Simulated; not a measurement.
**NbN4H7: one molecule under many settings**

Aim: run NbN4H7 under a spread of inputs, and see what each costs and gives.

Computed with an electronic-structure code, Gaussian basis. Level: the settings change from run to run.

### Step 1. The geometry

The structure was relaxed beforehand with PBE0-D4 in a triple-zeta def2 set. Nb takes a core potential in def2 sets; no spin-orbit term is included.

SMILES `[NH]=[Nb]([NH2])([NH2])[NH2]`, 12 atoms, charge 0, spin multiplicity 1.

Atoms are counted from 1 here; the program's logs count them from 0.

Bond lengths: N1–Nb2 1.751 Å, N1–H6 1.008 Å, Nb2–N3 1.991 Å, Nb2–N4 1.991 Å, Nb2–N5 1.991 Å, N3–H7 1.011 Å, N3–H8 1.008 Å, N4–H9 1.011 Å, N4–H10 1.008 Å, N5–H11 1.008 Å, N5–H12 1.011 Å. Angles: Nb2–N1–H6 180.0°, N1–Nb2–N3 108.4°, N1–Nb2–N4 108.4°, N1–Nb2–N5 108.4°, N3–Nb2–N4 110.5°, N3–Nb2–N5 110.5°, N4–Nb2–N5 110.5°, Nb2–N3–H7 123.6°, Nb2–N3–H8 125.5°, H7–N3–H8 109.5°, Nb2–N4–H9 123.6°, Nb2–N4–H10 125.5°, H9–N4–H10 109.5°, Nb2–N5–H11 125.5°, Nb2–N5–H12 123.6°, H11–N5–H12 109.5°.

### Step 2. revPBE/def2-mTZVP

Set apart from the defaults: D4 dispersion, the search for lower states set to light.

The input, in.yaml:

```yaml
crystal:
  periodic: [false, false, false]
  atoms:
    - {symbol: N, position_ang: [-1.892441, -0.033212, 0.308186]}
    - {symbol: Nb, position_ang: [-0.164245, -0.007187, 0.030293]}
    - {symbol: N, position_ang: [0.584220, -1.776020, 0.555989]}
    - {symbol: N, position_ang: [0.629796, 1.443500, 1.139521]}
    - {symbol: N, position_ang: [0.156331, 0.339036, -1.904299]}
    - {symbol: H, position_ang: [-2.887139, -0.047797, 0.468087]}
    - {symbol: H, position_ang: [1.417818, -2.174568, 0.146652]}
    - {symbol: H, position_ang: [0.097735, -2.483896, 1.084446]}
    - {symbol: H, position_ang: [1.578803, 1.426306, 1.486466]}
    - {symbol: H, position_ang: [0.112813, 2.170181, 1.610356]}
    - {symbol: H, position_ang: [-0.542109, 0.295033, -2.630430]}
    - {symbol: H, position_ang: [0.985419, 0.793324, -2.261368]}
basis:
  gaussian: {orbitals: def2-mTZVP}
hamiltonian: {xc: {name: revPBE}, dispersion: d4}
scf: {lower_state_search: light}
```

Launch:

```
> dft run in.yaml --threads 2 --pin off --events-out ev --progress --plain --max-ram 22528MiB --backend cpu
```

Standard output:

```text
Functional definition: revPBE
  name "revPBE"
  cite "Zhang & Yang, Phys. Rev. Lett. 80, 890 (1998) doi:10.1103/PhysRevLett.80.890"
  cite "Perdew, Burke & Ernzerhof, Phys. Rev. Lett. 77, 3865 (1996) doi:10.1103/PhysRevLett.77.3865"
  parameter kappa = 1.245
  parameter beta = 0.06672455060314922
  exchange = pbe_x(kappa = kappa, mu = beta*pi^2/3)
  correlation = pbe_c(beta = beta)
1165 factors; their error is unknown
mean field evaluation 1: about -7591.0391 eV, gradient 1.4e2 eV
mean field evaluation 2: about -7355.7461 eV, gradient 3.3e2 eV
mean field evaluation 4: about -7616.5157 eV, gradient 8.0e1 eV
mean field evaluation 8: about -7629.5032 eV, gradient 1.0e0 eV
mean field evaluation 16: about -7629.4796 eV, gradient 1.3e-4 eV
mean field -7629.47956509 eV, -280.3782025701 hartree, gradient 2.3e-5 eV, S^2 0.000000; 0 other end points of the search recorded, 0 dependent functions left out
reference -7629.47968790 eV, -280.3782070832 hartree; 24, 24 occupied and 106, 106 virtual orbitals, 1165 factors
Total energy: -7630.20918829 eV, -280.4050157280 hartree
```

It took 1.7 s on 2 threads of AMD EPYC 7R13, shared host.

### Step 3. SPW92/cc-pVTZ-DK

Edit in.yaml of step 2 so:

```diff
@@ -16,4 +16,4 @@
 basis:
-  gaussian: {orbitals: def2-mTZVP}
-hamiltonian: {xc: {name: revPBE}, dispersion: d4}
-scf: {lower_state_search: light}
+  gaussian: {orbitals: cc-pVTZ-DK}
+hamiltonian: {xc: {name: SPW92}}
+output: {forces: true}
```

Launch:

```
> dft run in.yaml --threads 2 --pin off --events-out ev --progress --plain --max-ram 22528MiB --backend cuda --devices 0, --max-vram 18GiB
```

Standard output (excerpt; [...] marks lines left out):

```text
Functional definition: SPW92
  name "SPW92"
  cite "Dirac, Proc. Camb. Phil. Soc. 26, 376 (1930) doi:10.1017/S0305004100016108"
  cite "Slater, Phys. Rev. 81, 385 (1951) doi:10.1103/PhysRev.81.385"
  cite "Perdew & Wang, Phys. Rev. B 45, 13244 (1992) doi:10.1103/PhysRevB.45.13244"
[...]
1686 factors; their error is unknown
[...]
mean field -109842.42947185 eV, -4036.6348292177 hartree, gradient 3.1e-5 eV, S^2 0.000000; 0 other end points of the search recorded, 0 dependent functions left out
[...]
reference -109842.42955000 eV, -4036.6348320895 hartree; 38, 38 occupied and 257, 257 virtual orbitals, 1686 factors
Total energy: -109842.42955000 eV, -4036.6348320895 hartree
Relativity: scalar
Atom 0 at    -1.892441    -0.033212     0.308186 Å, force     0.363782     0.005245    -0.058603 eV/Å
Atom 1 at    -0.164245    -0.007187     0.030293 Å, force     0.457199     0.006556    -0.073235 eV/Å
Atom 2 at     0.584220    -1.776020     0.555989 Å, force    -0.246913     0.687886    -0.120323 eV/Å
Atom 3 at     0.629796     1.443500     1.139521 Å, force    -0.286864    -0.485482    -0.480153 eV/Å
Atom 4 at     0.156331     0.339036    -1.904299 Å, force    -0.100828    -0.211752     0.702448 eV/Å
Atom 5 at    -2.887139    -0.047797     0.468087 Å, force    -0.530607    -0.007795     0.085399 eV/Å
Atom 6 at     1.417818    -2.174568     0.146652 Å, force     0.396535    -0.154707    -0.216476 eV/Å
Atom 7 at     0.097735    -2.483896     1.084446 Å, force    -0.262161    -0.321307     0.276008 eV/Å
Atom 8 at     1.578803     1.426306     1.486466 Å, force     0.452808    -0.043741     0.144946 eV/Å
Atom 9 at     0.112813     2.170181     1.610356 Å, force    -0.283314     0.353915     0.206364 eV/Å
Atom 10 at    -0.542109     0.295033    -2.630430 Å, force    -0.364661    -0.046176    -0.336062 eV/Å
Atom 11 at     0.985419     0.793324    -2.261368 Å, force     0.405024     0.217357    -0.130311 eV/Å
Dipole moment:     0.251038     0.003753    -0.040360 e Å
```

It took 3.7 s on 1 × H100 (card shared with other runs) with 2 threads of AMD EPYC 7R13, shared host; peak host memory 0.89 GiB.

Largest force 0.741 eV/Å, dipole 1.22 D.

### Step 4. CAM-B3LYP/def2-TZVP

Edit in.yaml of step 3 so:

```diff
@@ -16,4 +16,4 @@
 basis:
-  gaussian: {orbitals: cc-pVTZ-DK}
-hamiltonian: {xc: {name: SPW92}}
+  gaussian: {orbitals: def2-TZVP}
+hamiltonian: {xc: {name: CAM-B3LYP}}
 output: {forces: true}
```

Launch:

```
> dft run in.yaml --threads 2 --pin off --events-out ev --progress --plain --max-ram 22528MiB --backend cpu
```

Standard output (excerpt; [...] marks lines left out):

```text
Functional definition: CAM-B3LYP
  name "CAM-B3LYP"
  cite "Yanai, Tew & Handy, Chem. Phys. Lett. 393, 51 (2004) doi:10.1016/j.cplett.2004.06.011"
  cite "Iikura, Tsuneda, Yanai & Hirao, J. Chem. Phys. 115, 3540 (2001) doi:10.1063/1.1383587"
  cite "Becke, Phys. Rev. A 38, 3098 (1988) doi:10.1103/PhysRevA.38.3098"
  cite "Lee, Yang & Parr, Phys. Rev. B 37, 785 (1988) doi:10.1103/PhysRevB.37.785"
  cite "Vosko, Wilk & Nusair, Can. J. Phys. 58, 1200 (1980) doi:10.1139/p80-159"
[...]
  # Exact exchange under (alpha + beta erf(omega r))/r, Becke's under what is left of 1/r.
[...]
1283 factors; their error is unknown
392 factors; integrals over basis functions are off by at most 1.3e-5 eV
[...]
mean field -7626.91160858 eV, -280.2838319090 hartree, gradient 3.7e-5 eV, S^2 0.000000; 0 other end points of the search recorded, 0 dependent functions left out
[...]
Atom 2 at     0.584220    -1.776020     0.555989 Å, force     0.048492    -0.129777     0.009092 eV/Å
Atom 3 at     0.629796     1.443500     1.139521 Å, force     0.059547     0.080336     0.096294 eV/Å
Atom 4 at     0.156331     0.339036    -1.904299 Å, force     0.023974     0.051396    -0.126830 eV/Å
Atom 5 at    -2.887139    -0.047797     0.468087 Å, force     0.022547     0.000272    -0.003509 eV/Å
Atom 6 at     1.417818    -2.174568     0.146652 Å, force     0.001679     0.002192     0.008932 eV/Å
Atom 7 at     0.097735    -2.483896     1.084446 Å, force     0.008851     0.005297     0.009666 eV/Å
Atom 8 at     1.578803     1.426306     1.486466 Å, force    -0.000839     0.007150    -0.006519 eV/Å
Atom 9 at     0.112813     2.170181     1.610356 Å, force     0.005582     0.006880    -0.010770 eV/Å
Atom 10 at    -0.542109     0.295033    -2.630430 Å, force     0.007373    -0.011886    -0.002234 eV/Å
Atom 11 at     0.985419     0.793324    -2.261368 Å, force     0.000168    -0.008927    -0.002848 eV/Å
Dipole moment:     0.253247     0.003798    -0.040717 e Å
```

It took 5.5 s on 2 threads of AMD EPYC 7R13, shared host; peak memory 0.66 GiB.

Largest force 0.139 eV/Å, dipole 1.23 D.

### Step 5. wB97/def2-mTZVPP

This run has atoms shaken by 0.15 Å, the search for lower states set to full.

The input, in.yaml:

```yaml
crystal:
  periodic: [false, false, false]
  atoms:
    - {symbol: N, position_ang: [-1.665162, 0.088772, 0.374579]}
    - {symbol: Nb, position_ang: [-0.173822, -0.025442, -0.445461]}
    - {symbol: N, position_ang: [0.487559, -1.717321, 0.319534]}
    - {symbol: N, position_ang: [0.442449, 1.593990, 1.156762]}
    - {symbol: N, position_ang: [0.249379, 0.628821, -1.997542]}
    - {symbol: H, position_ang: [-2.957975, 0.217583, 0.281695]}
    - {symbol: H, position_ang: [1.302545, -2.139366, 0.213842]}
    - {symbol: H, position_ang: [0.076985, -2.585462, 1.109468]}
    - {symbol: H, position_ang: [1.702172, 1.391999, 1.801045]}
    - {symbol: H, position_ang: [0.143084, 2.127628, 1.893338]}
    - {symbol: H, position_ang: [-0.400311, 0.655025, -2.666306]}
    - {symbol: H, position_ang: [0.932737, 0.754194, -2.197320]}
basis:
  gaussian: {orbitals: def2-mTZVPP}
hamiltonian: {xc: {name: wB97}}
scf: {lower_state_search: full}
output: {forces: true}
```

The command is unchanged.

Standard output (excerpt; [...] marks lines left out):

```text
Functional definition: wB97
  name "wB97"
  cite "Chai & Head-Gordon, J. Chem. Phys. 128, 084106 (2008) doi:10.1063/1.2834918"
  cite "Becke, J. Chem. Phys. 107, 8554 (1997) doi:10.1063/1.475007"
[...]
  # The coefficients of nought are those of the uniform gas.
[...]
      + integral(e_c_pw_opposite_spin*poly(b97_u_opposite, 1, cos1, cos2, cos3, cos4))
1327 factors; their error is unknown
560 factors; integrals over basis functions are off by at most 3.3e-5 eV
[...]
mean field -7616.32961813 eV, -279.8949509325 hartree, gradient 3.7e-5 eV, S^2 0.000000; 2 other end points of the search recorded, 0 dependent functions left out
[...]
reference -7616.32959541 eV, -279.8949500976 hartree; 24, 24 occupied and 140, 140 virtual orbitals, 1327 factors
Total energy: -7616.32959541 eV, -279.8949500976 hartree
[...]
Atom 2 at     0.487559    -1.717321     0.319534 Å, force    -5.237898    -3.006838     3.887437 eV/Å
Atom 3 at     0.442449     1.593990     1.156762 Å, force     7.014599    -3.689009    -1.691135 eV/Å
Atom 4 at     0.249379     0.628821    -1.997542 Å, force   -29.069328    -3.493711     3.558251 eV/Å
Atom 5 at    -2.957975     0.217583     0.281695 Å, force     5.701396    -0.301608     0.440879 eV/Å
Atom 6 at     1.302545    -2.139366     0.213842 Å, force     5.224690    -1.959829    -1.350795 eV/Å
Atom 7 at     0.076985    -2.585462     1.109468 Å, force     0.868367     4.233998    -3.214491 eV/Å
Atom 8 at     1.702172     1.391999     1.801045 Å, force    -4.611841     0.567484    -2.922683 eV/Å
Atom 9 at     0.143084     2.127628     1.893338 Å, force    -2.032120     1.251177     1.991291 eV/Å
Atom 10 at    -0.400311     0.655025    -2.666306 Å, force    -2.879975     0.689578    -3.705239 eV/Å
Atom 11 at     0.932737     0.754194    -2.197320 Å, force    34.021757     6.560527   -10.584784 eV/Å
Dipole moment:    -0.031836    -0.520184    -0.773136 e Å
```

Run time: 14 s. Hardware: 2 threads of AMD EPYC 7R13, shared host; peak memory 0.54 GiB.

Largest force 36.229 eV/Å, dipole 4.48 D.

### Step 6. B3LYP/x2c-TZVPPall

Set apart from the defaults: atoms shaken by 0.08 Å.

The input, in.yaml:

```yaml
crystal:
  periodic: [false, false, false]
  atoms:
    - {symbol: N, position_ang: [-1.905748, -0.145479, 0.451057]}
    - {symbol: Nb, position_ang: [-0.076421, 0.075133, 0.049398]}
    - {symbol: N, position_ang: [0.564746, -1.685954, 0.666669]}
    - {symbol: N, position_ang: [0.616197, 1.551307, 1.015947]}
    - {symbol: N, position_ang: [0.210127, 0.357214, -1.859875]}
    - {symbol: H, position_ang: [-2.885125, -0.001632, 0.555055]}
    - {symbol: H, position_ang: [1.516867, -2.339091, -0.084034]}
    - {symbol: H, position_ang: [0.006925, -2.473754, 0.997831]}
    - {symbol: H, position_ang: [1.706829, 1.372273, 1.446241]}
    - {symbol: H, position_ang: [0.034259, 2.219081, 1.510102]}
    - {symbol: H, position_ang: [-0.586702, 0.271033, -2.800982]}
    - {symbol: H, position_ang: [1.057714, 0.658953, -2.373073]}
basis:
  gaussian: {orbitals: x2c-TZVPPall}
hamiltonian: {xc: {name: B3LYP}}
output: {forces: true}
```

Launch:

```
> dft run in.yaml --threads 2 --pin off --events-out ev --progress --plain --max-ram 22528MiB --backend cuda --devices 0, --max-vram 18GiB
```

Standard output (excerpt; [...] marks lines left out):

```text
Functional definition: B3LYP
  name "B3LYP"
  cite "Stephens, Devlin, Chabalowski & Frisch, J. Phys. Chem. 98, 11623 (1994) doi:10.1021/j100096a001"
  cite "Becke, Phys. Rev. A 38, 3098 (1988) doi:10.1103/PhysRevA.38.3098"
  cite "Lee, Yang & Parr, Phys. Rev. B 37, 785 (1988) doi:10.1103/PhysRevB.37.785"
  cite "Vosko, Wilk & Nusair, Can. J. Phys. 58, 1200 (1980) doi:10.1139/p80-159"
[...]
1669 factors; their error is unknown
[...]
mean field -110016.84435817 eV, -4043.0444580671 hartree, gradient 4.5e-5 eV, S^2 0.000000; 0 other end points of the search recorded, 0 dependent functions left out
[...]
reference -110016.84471591 eV, -4043.0444712140 hartree; 38, 38 occupied and 263, 263 virtual orbitals, 1669 factors
Total energy: -110016.84471591 eV, -4043.0444712140 hartree
Relativity: scalar
[...]
Atom 2 at     0.564746    -1.685954     0.666669 Å, force     4.148705    -3.400792    -2.655732 eV/Å
Atom 3 at     0.616197     1.551307     1.015947 Å, force     4.731348     0.763604     2.558853 eV/Å
Atom 4 at     0.210127     0.357214    -1.859875 Å, force    -2.129409     0.057002    -5.865042 eV/Å
Atom 5 at    -2.885125    -0.001632     0.555055 Å, force    -0.637194     0.028183     0.115787 eV/Å
Atom 6 at     1.516867    -2.339091    -0.084034 Å, force    -3.560183     2.625995     2.948293 eV/Å
Atom 7 at     0.006925    -2.473754     0.997831 Å, force     0.167124     0.381806    -0.116512 eV/Å
Atom 8 at     1.706829     1.372273     1.446241 Å, force    -4.180021     1.189499    -1.215152 eV/Å
Atom 9 at     0.034259     2.219081     1.510102 Å, force     0.724008     0.097858     0.268045 eV/Å
Atom 10 at    -0.586702     0.271033    -2.800982 Å, force     2.959360     0.195896     3.996862 eV/Å
Atom 11 at     1.057714     0.658953    -2.373073 Å, force    -0.585356    -0.102681     0.732603 eV/Å
Dipole moment:     0.417560     0.101793    -0.193668 e Å
```

Run time: 3 s. Hardware: 1 × H100 (card shared with other runs) with 2 threads of AMD EPYC 7R13, shared host; peak host memory 0.96 GiB.

Largest force 6.440 eV/Å, dipole 2.26 D.

(Continued in part 2 of 2.)
